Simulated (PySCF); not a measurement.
# MeSiCl2(SeBu): geometry, NMR shifts and electronic excitations

Wanted: the NMR shifts and electronic excitations of MeSiCl2(SeBu) (`CCCC[Se][Si](C)(Cl)Cl`), by calculation.

Computed with PySCF 2.14.0, with density-fitted response routines of our own, on a single molecule in the gas phase. Atoms are numbered from 0 throughout.

### Step 1. The molecule as given

21 atoms, charge 0, multiplicity 1; geometry from: GFN2-xTB.

Bonds of the start (Å): C0–C1 1.52, C1–C2 1.52, C2–C3 1.52, C3–Se4 1.98, Se4–Si5 2.29, Si5–C6 1.90, Si5–Cl7 2.03, Si5–Cl8 2.04, C0–H9 1.09, C0–H10 1.09, C0–H11 1.09, C1–H12 1.09, C1–H13 1.09, C2–H14 1.09, C2–H15 1.09, C3–H16 1.09, C3–H17 1.09, C6–H18 1.09, C6–H19 1.09, C6–H20 1.09.

### Step 2. Relaxing the molecule at PBE0-D3(BJ)/def2-SVP

What the job is given:

```
{"job": {"xc": "PBE0", "basis": "def2-SVP", "d3": "d3bj", "grid": 1, "kind": "geom"}, "charge": 0, "multiplicity": 1}
C     -2.975430    -0.174308     1.049642
C     -2.066657     0.539415     0.058663
C     -1.264746    -0.447782    -0.782418
C     -0.310079     0.229502    -1.747279
Se     1.079118     1.339461    -0.873359
Si     2.174482    -0.263851     0.345226
C      3.932071     0.376380     0.671179
Cl     1.245525    -0.643119     2.115271
Cl     2.232282    -2.013992    -0.692227
H     -3.539179     0.546118     1.636957
H     -3.679876    -0.819235     0.528214
H     -2.387667    -0.786628     1.729995
H     -2.662797     1.174876    -0.600100
H     -1.374379     1.185196     0.605123
H     -0.709754    -1.119258    -0.122662
H     -1.950152    -1.063067    -1.372910
H      0.222770    -0.502177    -2.355661
H     -0.838633     0.923082    -2.403339
H      4.454457    -0.250729     1.386630
H      3.897539     1.386280     1.068412
H      4.512185     0.400778    -0.245828
```

**Question.** This job is followed by: GIAO PBE0/pcSseg-1 NMR shielding, non-relativistic, gas phase; TDDFT PBE0/def2-SVPD, vertical, gas phase, core orbitals frozen in the response; GIAO PBE/pcSseg-1 NMR shielding, non-relativistic, gas phase. What will the session give for the following? point group; rotational constants (main isotopes); 13C shifts against TMS (PBE0/pcSseg-1); 1H shifts against TMS (PBE0/pcSseg-1, means over atoms taken as alike); 77Se shifts against Me2Se (PBE0/pcSseg-1); 29Si shifts against TMS (PBE0/pcSseg-1); 35Cl shifts against HCl (PBE0/pcSseg-1, means over atoms taken as alike); lowest singlet (PBE0/def2-SVPD); brightest single state of those computed; lowest triplet; vertical ionisation energy (ΔSCF); range of the shift of Cl7.

**Answer**, as computed:

```
                                                                quantity                               value
                                                             point group                                  C1
                                    rotational constants (main isotopes)                0.79, 0.56, 0.46 GHz
                                  13C shifts against TMS (PBE0/pcSseg-1)    34.9, 34.3, 23.4, 15.3, 10.7 ppm
  1H shifts against TMS (PBE0/pcSseg-1, means over atoms taken as alike)    2.82, 1.58, 1.51, 1.03, 0.82 ppm
                               77Se shifts against Me2Se (PBE0/pcSseg-1)                             -30 ppm
                                 29Si shifts against TMS (PBE0/pcSseg-1)                            61.2 ppm
35Cl shifts against HCl (PBE0/pcSseg-1, means over atoms taken as alike)                             133 ppm
                                measured, and computed on the same scale  Si5 δ 18.4, 61.2; Se4 δ 5, -30 ppm
                                         lowest singlet (PBE0/def2-SVPD)         4.75 eV (261 nm), f = 0.002
                                brightest single state of those computed         state 6, 6.77 eV, f = 0.102
                                                          lowest triplet                             4.39 eV
                                       vertical ionisation energy (ΔSCF)                             8.71 eV
                                               range of the shift of Cl7                      133 to 163 ppm
```

In words: The optimisation took 5 steps and gained 0.121 eV; among the close pairs (by a distance rule), Si5–C6 changed most, from 1.899 to 1.855 Å. At PBE0/pcSseg-1: The widest tensor belongs to Se4: span 549 ppm, with a paramagnetic part of -1204 ppm. The one measured 29Si shift is missed by +42.8 ppm (computed less measured, unscaled). The one measured 77Se shift is missed by -35 ppm (computed less measured, unscaled). Vibration, temperature and solvent are missing from the calculation, and it holds one conformer, so part of the miss against the measured shifts is not the functional's. The lowest singlet, at 4.75 eV, is HOMO→LUMO 0.98 and is weak; of the 10 states computed, the strongest absorption comes from state 6 at 6.77 eV. The lowest triplet lies 0.36 eV below the lowest singlet (triplets in Tamm-Dancoff, singlets in full TDDFT). ΔSCF puts the ionisation energy at 8.71 eV, 1.80 eV above −ε(HOMO). Across the 2 runs the shift of Cl7 (with its like atoms) moves most, between 133 (PBE0/pcSseg-1) and 163 ppm (PBE/pcSseg-1). Spin-orbit coupling is left out, which matters for shieldings and couplings at and beside the heavy atoms.

**Sources of the measured values.**

From U. Herzog, Habilitationsschrift, TU Bergakademie Freiberg, 2002/2003, for a solution: 29Si shift of Si5 against TMS 18.4 ppm; 77Se shift of Se4 against Me2Se 5 ppm.

Wall time of the runs with 21 atoms in the input: PBE0/pcSseg-1 NMR shielding, 55 s; PBE/pcSseg-1 NMR shielding, 58 s; PBE0-D3(BJ)/def2-SVP geometry optimisation, 2.3 min; TDDFT PBE0/def2-SVPD, 2.6 min. They ran on one thread (processor not recorded). The times give a sense of scale, and aren't a controlled comparison.
